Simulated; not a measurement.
# CuF2: magnetic states

The task, for CuF2: compare magnetic states; the runs are relaxing cell and atoms and single point.

Method: DFT PBEsol, scalar-relativistic, plane waves, PAW.

### 1 The system as given

Symmetry: P2_1/c, No. 14, monoclinic system. Conventional cell: a = 3.320 Å, b = 4.540 Å, c = 5.343 Å, α = 90.00°, β = 121.44°, γ = 90.00°. Cu (site symmetry -1) is surrounded by 4 F at 1.91 to 1.93 Å. F (site symmetry 1) is surrounded by 2 Cu at 1.91 to 1.93 Å.

As a file:

```
Cu F
1.0
     6.64000    0.00000    0.00000
     0.00000    4.54000    0.00000
    -2.78687    0.00000    4.55893
Cu F
4 8
Direct
  0.00000 0.00000 0.00000
  0.50000 0.00000 0.00000
  0.00000 0.50000 0.50000
  0.50000 0.50000 0.50000
  0.12800 0.30000 0.30000
  0.62800 0.30000 0.30000
  0.37200 0.80000 0.20000
  0.87200 0.80000 0.20000
  0.37200 0.70000 0.70000
  0.87200 0.70000 0.70000
  0.12800 0.20000 0.80000
  0.62800 0.20000 0.80000
```

The structure rests on an entry of the Crystallography Open Database; cell or positions may have been set otherwise for this series.

### 2 Relaxing cell and atoms: CuF2, moments +−−+

input.yaml reads:

```yaml
crystal:
  lattice:
    - [6.64, 0.0, 0.0]
    - [0.0, 4.54, 0.0]
    - [-2.7868682953, 0.0, 4.5589330534]
  atoms:
    - { symbol: Cu, position: [0.0, 0.0, 0.0], spin: 1.0 }
    - { symbol: Cu, position: [0.5, 0.0, 0.0], spin: -1.0 }
    - { symbol: Cu, position: [0.0, 0.5, 0.5], spin: -1.0 }
    - { symbol: Cu, position: [0.5, 0.5, 0.5], spin: 1.0 }
    - { symbol: F, position: [0.128, 0.3, 0.3] }
    - { symbol: F, position: [0.628, 0.3, 0.3] }
    - { symbol: F, position: [0.372, 0.8, 0.2] }
    - { symbol: F, position: [0.872, 0.8, 0.2] }
    - { symbol: F, position: [0.372, 0.7, 0.7] }
    - { symbol: F, position: [0.872, 0.7, 0.7] }
    - { symbol: F, position: [0.128, 0.2, 0.8] }
    - { symbol: F, position: [0.628, 0.2, 0.8] }
magnetization:
  spin_polarized: true
scf:
  occupations: { method: gaussian, width: 0.02 }
output:
  forces: true
  stress: true
  populations: true
  write_density: true
  write_potential: true
  elf: true
  volumetric_format: npy
hamiltonian:
  xc: pbesol
relax:
  f_tol: 0.01
  cell: { stress_tol: 0.05 }
kpoints:
  mp_grid: { grid: [4, 6, 5] }
```

Started as:

```bash
$ dft run input.yaml --threads 4 --pin off --max-ram 12288MiB --backend cpu --events-out ev --progress --plain --runs-dir out
```

The log of the run:

```text
Warning: RAYON_NUM_THREADS=4 ignored (pool sized by the plan → 4); use --threads N
Engine: dft, x86_64-unknown-linux-gnu
Pseudopotentials: kind: paw
Pseudopotential: Cu, paw, valence charge 19, recommended cutoff 420 eV (normal), Cu.paw
Pseudopotential: F, paw, valence charge 7, recommended cutoff 420 eV (normal), F.paw
Functional definition: PBEsol
  exchange = pbesol_x
  correlation = pbesol_c
Crystal: 12 atoms, lattice volume = 137.432 Å³
Basis set: ecut = 420 eV, 2697 PW (Γ), exchange–correlation on 90×64×72 points (8 copies of the dense FFT grid, shifted against one another)
Bands: 82, of which v1, the nominal top of the filled ones, is band 66 counted from 1 (65 counted from 0)
Symmetry: 4 space group operations
Space group: P21/c (ITA 14), of the structure as read, at distance tolerance 5.2e-5 Å
Magnetic group: BNS 14.80 (UNI 87), of the structure as read, at distance tolerance 5.2e-5 Å
k-points: 44 of 120
Non-local potential: Cu, projectors of the file, l = 0: 3, l = 1: 2, l = 2: 3, l = 3: 1
Non-local potential: F, projectors of the file, l = 0: 2, l = 1: 2, l = 2: 1
PAW form: soft (Blöchl's): semilocal exchange-correlation on the pseudo side does not see the compensation charge
PAW frozen core: Cu, regenerated for the run's functional, and the local potential with it (the file was generated under x = pbe(κ = 0.804, μ = 0.2195149727645171), c = pbe(β = 0.06672455060314922))
PAW frozen core: F, regenerated for the run's functional, and the local potential with it (the file was generated under x = pbe(κ = 0.804, μ = 0.2195149727645171), c = pbe(β = 0.06672455060314922))
PAW one-centre angular grid: Cu, 590 points (default); XC on 64 Gauss nodes
PAW one-centre angular grid: F, 110 points (default); XC on 64 Gauss nodes
Initial density: superposition of atomic densities (chi_scale 0.1, normalization cell, long waves kept (reshape's long-wave potential 0.01 eV rms))
Starting moments: Σ|m| = 4 μB on 4 of 12 sites
Starting magnetic order: antiferromagnet; a translation exchanges its spin sublattices: spin-degenerate at every k-point
Initial wavefunctions: pseudopotential atomic-orbital guess
Functional: x = pbesol(κ = 0.804, μ = 0.12345679012345678), c = pbesol(β = 0.046)
the translation (0.5, 0, 0) carries every atom to within crystal.symmetry.tolerance of an atom of its element with the starting moment reversed, but both spin channels are solved: the dense FFT box has an odd point count along it
SCF iter   1: F=—  HF=-32768.705518 eV  |F-HF|=—  |Δ(HF+E_count)|=         —  Δρ=1.56e-1 (↑1.56e-1 ↓1.56e-1)  dr2=7.44e1  dr2_m=7.58e0  M=0.000 μB ∫|m|=0.684 μB  β_m=0.30  ethr=3.10e-3  ⟨swp⟩=5.9  Hψ=26821  notcnv=0  defer=20
preconditioner: auto → Kerker (q_TF=auto, 2.710 Å⁻¹)  [metal: Δε(μ)=0.004 eV  Ē_g=16.177 eV  σ=0.020 eV  W_gap=0.10  n_scr=42 (ndim 8)  ℏωp=31.7 eV  f_vac=0.125  D(μ)=14.65/eV (n_scr^D=196)]
spin=Collinear: Kerker preconditioning applied to the charge; magnetization (m = ρ↑ − ρ↓) channel mixes plain (no charge-response kernel on spin).
SCF iter   2: F=—  HF=-32754.014765 eV  |F-HF|=—  |Δ(HF+E_count)|=    1.47e1  Δρ=4.58e-2 (↑4.58e-2 ↓4.58e-2)  dr2=4.25e0  dr2_m=1.22e0  M=-0.000 μB ∫|m|=1.838 μB  β_m=0.30  ethr=3.10e-3  ⟨swp⟩=3.1  Hψ=15222  notcnv=0  defer=876
preconditioner: auto → Resta (q_TF=auto, 2.710 Å⁻¹)  ε∞=5.1  [insulator: Δε(μ)=0.160 eV  Ē_g=15.578 eV  σ=0.020 eV  W_gap=1.00  n_scr=42 (ndim 8)  ℏωp=31.7 eV  f_vac=0.123  D(μ)=0.00/eV (n_scr^D=0)  ε∞_Penn≈5.1]
spin=Collinear: Resta preconditioning applied to the charge; magnetization (m = ρ↑ − ρ↓) channel mixes plain (no charge-response kernel on spin).
SCF iter   3: F=—  HF=-32753.049677 eV  |F-HF|=—  |Δ(HF+E_count)|=   9.65e-1  Δρ=2.58e-2 (↑2.58e-2 ↓2.58e-2)  dr2=1.19e0  dr2_m=3.53e-1  M=0.000 μB ∫|m|=2.143 μB  β_m=0.30  ethr=3.10e-3  ⟨swp⟩=2.1  Hψ=10366  notcnv=0  defer=934
SCF iter   4: F=—  HF=-32753.508069 eV  |F-HF|=—  |Δ(HF+E_count)|=   4.58e-1  Δρ=1.50e-2 (↑1.50e-2 ↓1.50e-2)  dr2=3.35e-1  dr2_m=1.04e-1  M=0.000 μB ∫|m|=2.518 μB  β_m=1.00  ethr=8.99e-4  ⟨swp⟩=3.0  Hψ=13206  notcnv=0  defer=934
SCF iter   5: F=—  HF=-32753.849015 eV  |F-HF|=—  |Δ(HF+E_count)|=   3.41e-1  Δρ=1.07e-2 (↑1.07e-2 ↓1.07e-2)  dr2=2.66e-1  dr2_m=3.15e-2  M=-0.000 μB ∫|m|=2.773 μB  β_m=1.00  ethr=2.53e-4  ⟨swp⟩=2.6  Hψ=12580  notcnv=0  defer=938
SCF iter   6: F=—  HF=-32753.884233 eV  |F-HF|=—  |Δ(HF+E_count)|=   3.52e-2  Δρ=5.05e-3 (↑5.00e-3 ↓5.05e-3)  dr2=7.42e-2  dr2_m=3.39e-3  M=0.000 μB ∫|m|=2.862 μB  β_m=1.00  ethr=2.02e-4  ⟨swp⟩=2.0  Hψ=6748  notcnv=0  defer=938
SCF iter   7: F=—  HF=-32753.902048 eV  |F-HF|=—  |Δ(HF+E_count)|=   1.78e-2  Δρ=1.32e-3 (↑1.32e-3 ↓1.12e-3)  dr2=3.15e-3  dr2_m=7.71e-4  M=0.000 μB ∫|m|=2.907 μB  β_m=0.30  ethr=5.62e-5  ⟨swp⟩=2.2  Hψ=9097  notcnv=0  defer=938
Mixer restart at iter 7: flushing history
spin-set hold released at iteration 7 (site moments contracting): the magnetisation degrees of freedom join the quasi-Newton model from the next iteration; the mixer history was flushed
SCF iter   8: F=—  HF=-32753.930426 eV  |F-HF|=—  |Δ(HF+E_count)|=   2.84e-2  Δρ=1.89e-3 (↑1.63e-3 ↓1.89e-3)  dr2=2.86e-3  dr2_m=2.97e-3  M=0.000 μB ∫|m|=2.952 μB  β_m=0.54  ethr=2.39e-6  ⟨swp⟩=2.2  Hψ=11764  notcnv=0  defer=938
SCF iter   9: F=—  HF=-32753.972366 eV  |F-HF|=—  |Δ(HF+E_count)|=   4.19e-2  Δρ=3.58e-3 (↑3.58e-3 ↓2.34e-3)  dr2=3.07e-2  dr2_m=1.46e-3  M=0.000 μB ∫|m|=3.055 μB  β_m=0.55  ethr=2.16e-6  ⟨swp⟩=2.2  Hψ=12644  notcnv=0  defer=938
SCF iter  10: F=—  HF=-32753.970977 eV  |F-HF|=—  |Δ(HF+E_count)|=   1.39e-3  Δρ=3.22e-3 (↑1.37e-3 ↓3.22e-3)  dr2=1.96e-2  dr2_m=1.49e-3  M=0.000 μB ∫|m|=3.091 μB  β_m=0.49  ethr=2.16e-6  ⟨swp⟩=2.6  Hψ=14197  notcnv=0  defer=938
SCF iter  11: F=—  HF=-32753.969401 eV  |F-HF|=—  |Δ(HF+E_count)|=   1.58e-3  Δρ=1.62e-3 (↑5.52e-4 ↓1.62e-3)  dr2=2.80e-3  dr2_m=8.62e-4  M=0.000 μB ∫|m|=3.096 μB  β_m=0.43  ethr=2.16e-6  ⟨swp⟩=2.0  Hψ=12812  notcnv=0  defer=938
SCF iter  12: F=—  HF=-32753.968850 eV  |F-HF|=—  |Δ(HF+E_count)|=   5.51e-4  Δρ=5.31e-4 (↑1.68e-4 ↓5.31e-4)  dr2=1.98e-4  dr2_m=1.30e-4  M=0.000 μB ∫|m|=3.092 μB  β_m=0.67  ethr=2.12e-6  ⟨swp⟩=2.0  Hψ=8041  notcnv=0  defer=938
SCF iter  13: F=—  HF=-32753.968834 eV  |F-HF|=—  |Δ(HF+E_count)|=   1.61e-5  Δρ=7.28e-5 (↑2.98e-5 ↓7.28e-5)  dr2=8.31e-6  dr2_m=1.14e-6  M=0.000 μB ∫|m|=3.095 μB  β_m=0.80  ethr=1.50e-7  ⟨swp⟩=2.1  Hψ=8204  notcnv=0  defer=938
SCF iter  14: F=—  HF=-32753.968814 eV  |F-HF|=—  |Δ(HF+E_count)|=   1.98e-5  Δρ=1.42e-5 (↑1.42e-5 ↓1.07e-5)  dr2=4.31e-7  dr2_m=2.60e-8  M=0.000 μB ∫|m|=3.095 μB  β_m=0.80  ethr=6.30e-9  ⟨swp⟩=2.1  Hψ=9972  notcnv=0  defer=938
SCF iter  15: F=-32753.968814 eV  HF=-32753.968814 eV  |F-HF|=5.58e-8  |Δ(HF+E_count)|=   1.30e-8  Δρ=6.46e-6 (↑6.46e-6 ↓3.92e-6)  dr2=9.71e-8  dr2_m=5.26e-9  M=0.000 μB ∫|m|=3.095 μB  ethr=7.58e-11  ⟨swp⟩=5.8  Hψ=42339  notcnv=0
SCF 1 converged in 15 iterations: F = -32753.968814 eV  dr2 = 9.71e-8
relax step   1: F+E_penalty+E_count = -32753.96881411 eV  Δ(F+E_penalty+E_count) = +0.000e0 eV  max|allowed force component| = 1.633e-1 eV/Å  Δτ_max = 0.0000 Å  P = -0.630 GPa  Ω = 137.432 Å³  (15 SCF iters, dr2 threshold 1.00e-7 eV, accepted)
[... from here on, the SCF cycles and remarks between the steps are left out, and one step in 2 is shown ...]
relax step   2: F+E_penalty+E_count = -32753.98735446 eV  Δ(F+E_penalty+E_count) = -1.854e-2 eV  max|allowed force component| = 1.193e-1 eV/Å  Δτ_max = 0.0129 Å  P = -0.491 GPa  Ω = 137.571 Å³  energy of the carried Pulay correction = -7.081e-4 eV  (6 SCF iters, dr2 threshold 1.20e-6 eV, accepted)
relax step   4: F+E_penalty+E_count = -32754.00224767 eV  Δ(F+E_penalty+E_count) = +3.111e-3 eV  max|allowed force component| = 1.461e-2 eV/Å  Δτ_max = 0.0109 Å  P = -0.156 GPa  Ω = 138.262 Å³  energy of the carried Pulay correction = -4.214e-3 eV  (7 SCF iters, dr2 threshold 6.02e-7 eV, accepted)
relax step   6: F+E_penalty+E_count = -32754.00391671 eV  Δ(F+E_penalty+E_count) = +1.102e-4 eV  max|allowed force component| = 4.384e-4 eV/Å  Δτ_max = 0.0091 Å  P = -0.013 GPa  Ω = 138.051 Å³  energy of the carried Pulay correction = -3.143e-3 eV  (8 SCF iters, dr2 threshold 2.03e-8 eV, accepted)
relax step   8: F+E_penalty+E_count = -32754.00832082 eV  Δ(F+E_penalty+E_count) = +4.669e-4 eV  max|allowed force component| = 2.234e-3 eV/Å  Δτ_max = 0.0041 Å  P = +0.047 GPa  Ω = 138.206 Å³  energy of the carried Pulay correction = -8.624e-4 eV  (7 SCF iters, dr2 threshold 9.53e-8 eV, accepted)
relax step  10: F+E_penalty+E_count = -32754.00923647 eV  Δ(F+E_penalty+E_count) = -1.227e-3 eV  max|allowed force component| = 1.219e-3 eV/Å  Δτ_max = 0.0000 Å  P = -0.003 GPa  Ω = 138.269 Å³  stress off target by 4.21e-2 GPa  SCF on the basis re-selected at this cell (its energy is not comparable with the rows above)  (7 SCF iters)
[... 1 line left out ...]
SCF converged after 7 iterations
Magnetization: 0.0000 μB (66.0000 up, 66.0000 down)
Absolute magnetization: 3.0679 μB (∫|ρ↑−ρ↓|, with the PAW one-centre terms)
Spin contamination: 1.5367 ħ² per cell (⟨S²⟩ above its minimum at these occupations)
Per-site moments (μB) at R_I (Å): [(0.5926686542764369, 0.7844547367961625), (-0.5926685872261145, 0.7844548866043832), (-0.5926685872261142, 0.7844548866043832), (0.5926686542764368, 0.7844547367961625), (-0.0003637558418909472, 0.7844547367961625), (0.00036373714844059217, 0.7844548866043832), (-0.00036375584189087077, 0.7844547367961625), (0.00036373714844068817, 0.7844548866043836), (0.00036373714844055097, 0.7844548866043836), (-0.0003637558418909691, 0.7844547367961628), (0.0003637371484407237, 0.7844548866043832), (-0.0003637558418908478, 0.7844547367961628)]
Free energy (F): -32754.009236 eV
Harris-Foulkes:  -32754.009236 eV  (|F-HF|=0.00e0)
Internal energy: -32754.009236 eV  (E = F + TS)
E sigma→0 (E₀):  -32754.009236 eV
Fermi energy:    6.224618 eV
--- Per-component energies (eV) ---
  E_band       = -2391.230025
  E_kinetic    = 2823.332385
  E_local      = -25379.573304  (includes V_loc(G=0)·N_el)
  E_nonlocal   = 2168.636298
  E_hartree    = 10783.751684
  E_xc         = -971.872316
  E_vxc        = -1255.362821  (∫ρ·V_xc dr)
  E_paw        = -8051.867321  (= ΣΔE_a)
  E_vpaw       = -2315.783517  (= ΣTr[D̂ρ^β])
  E_aug_tail   = 0.016804  (compensation charges beyond the density's cutoff)
  E_ewald      = -14127.597815
  E_core_change = 1.164350  (= ΣΔE_core)
  E_smearing   = -0.000000  (= −TS)
  E_closure    = -0.000000  (closes the sum)
  Σ components = -32754.009236   (vs F -32754.009236, Δ=0.00e0)
--- Forces (eV/Å), atoms counted from 1 ---
  atom   1  Cu     0.00000000    -0.00000000    -0.00000000
  atom   2  Cu     0.00000000     0.00000000     0.00000000
  atom   3  Cu     0.00000000     0.00000000     0.00000000
  atom   4  Cu     0.00000000     0.00000000     0.00000000
  atom   5  F     -0.00119713     0.00063342     0.00034333
  atom   6  F     -0.00121869     0.00064578     0.00035647
  atom   7  F      0.00119713     0.00063342    -0.00034333
  atom   8  F      0.00121869     0.00064578    -0.00035647
  atom   9  F      0.00121869    -0.00064578    -0.00035647
  atom  10  F      0.00119713    -0.00063342    -0.00034333
  atom  11  F     -0.00121869    -0.00064578     0.00035647
  atom  12  F     -0.00119713    -0.00063342     0.00034333
  max |Σ_I F_I| component: 5.42e-19 eV/Å
--- Stress (GPa, compression-positive) ---
       -0.015238       0.000000       0.038814
        0.000000      -0.009089      -0.000000
        0.038814      -0.000000       0.015759
  P = ⅓ Tr σ = -0.0029 GPa (-0.029 kbar)
--- Band table (eV; the first three rows and the last of 88) ---
[... 4 lines left out ...]
--- Relaxed structure (8 steps of the walk, 8 accepted, 2 SCFs on fresh bases) ---
  F+E_penalty+E_count = -32754.00923647 eV   max|allowed force component| = 1.219e-3 eV/Å   (the final SCF, on the basis selected at the relaxed cell)
  cell:  # Å, volume = 138.2693 Å³
    - [6.623643034851898, -1.0179280888777727e-17, 0.09168681123519795]
    - [-6.959930005278748e-18, 4.555259403487582, -4.411376815614055e-18]
    - [-2.717052219715729, -1.5743685164908466e-19, 4.545028079079911]
  atoms:
    - { symbol: Cu, position: [-1.727429255064456e-20, -2.4876151167527177e-20, -7.927309305239885e-21] }
    - { symbol: Cu, position: [0.5, -2.487615116752721e-20, 1.734723475976807e-18] }
    - { symbol: Cu, position: [-2.7755575615628914e-17, 0.5, 0.5] }
    - { symbol: Cu, position: [0.5, 0.5, 0.49999999999999994] }
    - { symbol: F, position: [0.12276100276912075, 0.2976601797721791, 0.2908578269755829] }
    - { symbol: F, position: [0.6227617930479952, 0.2976599398703029, 0.2908581531495529] }
    - { symbol: F, position: [0.3772389972308792, 0.7976601797721792, 0.20914217302441707] }
    - { symbol: F, position: [0.8772382069520049, 0.7976599398703031, 0.2091418468504471] }
    - { symbol: F, position: [0.3772382069520048, 0.702340060129697, 0.709141846850447] }
    - { symbol: F, position: [0.8772389972308792, 0.7023398202278208, 0.7091421730244168] }
    - { symbol: F, position: [0.12276179304799531, 0.20234006012969713, 0.790858153149553] }
    - { symbol: F, position: [0.6227610027691208, 0.20233982022782088, 0.7908578269755832] }
--- Löwdin populations: 12 sites ---
  site symbol       q [e]    m [muB]
     0     Cu     17.7093     0.5576
     1     Cu     17.7093    -0.5576
     2     Cu     17.7093    -0.5576
     3     Cu     17.7093     0.5576
     4      F      7.5788     0.0001
     5      F      7.5788    -0.0001
     6      F      7.5788     0.0001
     7      F      7.5788    -0.0001
     8      F      7.5788    -0.0001
     9      F      7.5788     0.0001
    10      F      7.5788    -0.0001
    11      F      7.5788     0.0001
  spilling = 0.004033 (of n_electrons = 132.000000)
```

Wall time 77 s (4 threads of Intel Xeon 6975P-C (Granite Rapids), shared host); peak memory 1.1 GiB.

The steps of the relaxation:

| step | energy from step 1 (eV/cell) | largest force component (eV/Å) | pressure (GPa) | volume (Å³) |
| --- | --- | --- | --- | --- |
| 1 | 0.0000 | 0.1633 | -0.63 | 137.43 |
| 2 | -0.0185 | 0.1193 | -0.49 | 137.57 |
| 3 | -0.0365 | 0.0226 | 0.22 | 137.40 |
| 4 | -0.0334 | 0.0146 | -0.16 | 138.26 |
| 5 | -0.0352 | 0.0033 | 0.05 | 138.00 |
| 6 | -0.0351 | 0.0004 | -0.01 | 138.05 |
| 7 | -0.0400 | 0.0010 | 0.05 | 138.05 |
| 8 | -0.0395 | 0.0022 | 0.05 | 138.21 |
| 9 | -0.0392 | 0.0011 | -0.01 | 138.27 |
| 10 | -0.0404 | 0.0012 | 0.00 | 138.27 |

Step 1 is the start. Steps 7, 10 each repeat the geometry before them on a plane-wave basis chosen anew, so the energy can jump there without any move. The walk judges its steps with a correction for the finite basis (Pulay term) that this column leaves out, so accepted steps can climb here and lower ones be refused.

|  | before | after | change |
| --- | --- | --- | --- |
| a (Å) | 6.640 | 6.624 | -0.2 % |
| b (Å) | 4.540 | 4.555 | +0.3 % |
| c (Å) | 5.343 | 5.295 | -0.9 % |
| β (°) | 121.44 | 120.08 | -1.1 % |
| volume (Å³/atom) | 11.45 | 11.52 | +0.6 % |
| shortest distance (Å) | 1.907 | 1.902 | -0.3 % |
| space group (0.01 Å) | P2_1/c | P2_1/c | same |

The run keeps the 4 symmetry operations of the start, so it could not have lowered the symmetry.

Per atom:

```csv
atom,moment in the atom's sphere (μB),Löwdin electrons
Cu1,0.59,17.71
Cu2,-0.59,17.71
Cu3,-0.59,17.71
Cu4,0.59,17.71
F5,0.00,7.58
F6,0.00,7.58
F7,0.00,7.58
F8,0.00,7.58
F9,0.00,7.58
F10,0.00,7.58
F11,0.00,7.58
F12,0.00,7.58
```

The Löwdin counts miss 0.53 of the 132 electrons, which the atomic orbitals do not span, so they are no charges.

Density in a lattice plane of the grid's cell (edges 6.62 and 5.30 Å, at 0.202 of the third edge), which holds F.

Ten even steps from '0' (0.03 e/Å³) to '9' (12.01 e/Å³):
```
000010000000000010000000
001342000000001342000000
016972000000016972000000
037830000000037830000000
023200000000023200000000
000000000000000000000000
000000000000000000000000
000000000000000000000000
000000000000000000000000
000111000000000111000000
002321000000002321000000
013310000000013310000000
011100000000011100000000
000000000000000000000000
000000000000000000000000
000000000000000000000000
```
Columns run along the first of these edges and rows up along the second, over one cell in 24 and 16 even steps from the bottom left corner. Atoms in the plane (fractional): F at (0.12, 0.79), F at (0.62, 0.79).

ELF in the same plane.

Ten even steps from ' ' (0.01) to '@' (0.83):
```
....==##@@@@%%==    ........==##@@@@%%==    ....
..++@@@@@@@@%%==    ......++@@@@@@@@%%==    ....
**@@%%**%%@@%%::      ..**@@%%**%%@@%%::      ..
%%@@####@@@@++..    ..==%%@@####@@@@++..    ..==
@@@@@@@@%%++..      ..++@@@@@@@@%%++..      ..++
##%%%%**::          ..==##%%%%**::          ..==
::::..                ..::::..                ..
      ..--====..              ..--====..        
  ..--**%%%%##--          ..--**%%%%##--        
..++%%@@@@@@%%--        ..++%%@@@@@@%%--        
++%%@@@@@@@@**::      ..++%%@@@@@@@@**::      ..
##@@@@@@@@##--        --##@@@@@@@@##--        --
**%%%%%%++::          --**%%%%%%++::          --
------::..            ..------::..            ..
......      ..        ........      ..        ..
....  ..--++==::    ........  ..--++==::    ....
```
Columns run along the first of these edges and rows up along the second, over one cell in 24 and 16 even steps from the bottom left corner. Atoms in the plane (fractional): F at (0.12, 0.79), F at (0.62, 0.79).

Both are smooth fields of the valence electrons: close to the nuclei they are not physical.

Spin density (up less down) in a lattice plane of the grid's cell (edges 6.62 and 5.30 Å, at 0.202 of the third edge), which holds F.

Ten even steps from ' ' (-0.18 e/Å³) to '@' (0.18 e/Å³):
```
++++==++========++++++++====++==++++++++========
++++++**======++++++++++======--++++++==========
==**@@##++++++++++++++++++--  ::================
++==::==**++++++++++++++==++##++--==============
==----++++++++++++++++++++****==================
====++++++++++++++====++++++==============++++==
++++++++++++++++========================++++++++
++++++++++++++++========================++++++++
++++======++================++++++==++++++++++++
++======++================++++++==++++++++++++++
==++++**================++====--++++++++++++++++
++++##**====================::--++++++++++++++++
++++++============++++++======++++++++++++======
++++============++++++++====++++++++++++========
++++============++++++======++++++++++++======++
================++++++==++++++++++++++++======++
```
Columns run along the first of these edges and rows up along the second, over one cell in 24 and 16 even steps from the bottom left corner. Atoms in the plane (fractional): F at (0.12, 0.79), F at (0.62, 0.79).

Outside the cores ELF peaks at 0.84 beside F, off the lines to its neighbours, 0.6 Å from F; 0.84 in the shell around F, 0.5 Å from F.

(Continued in part 2 of 3.)
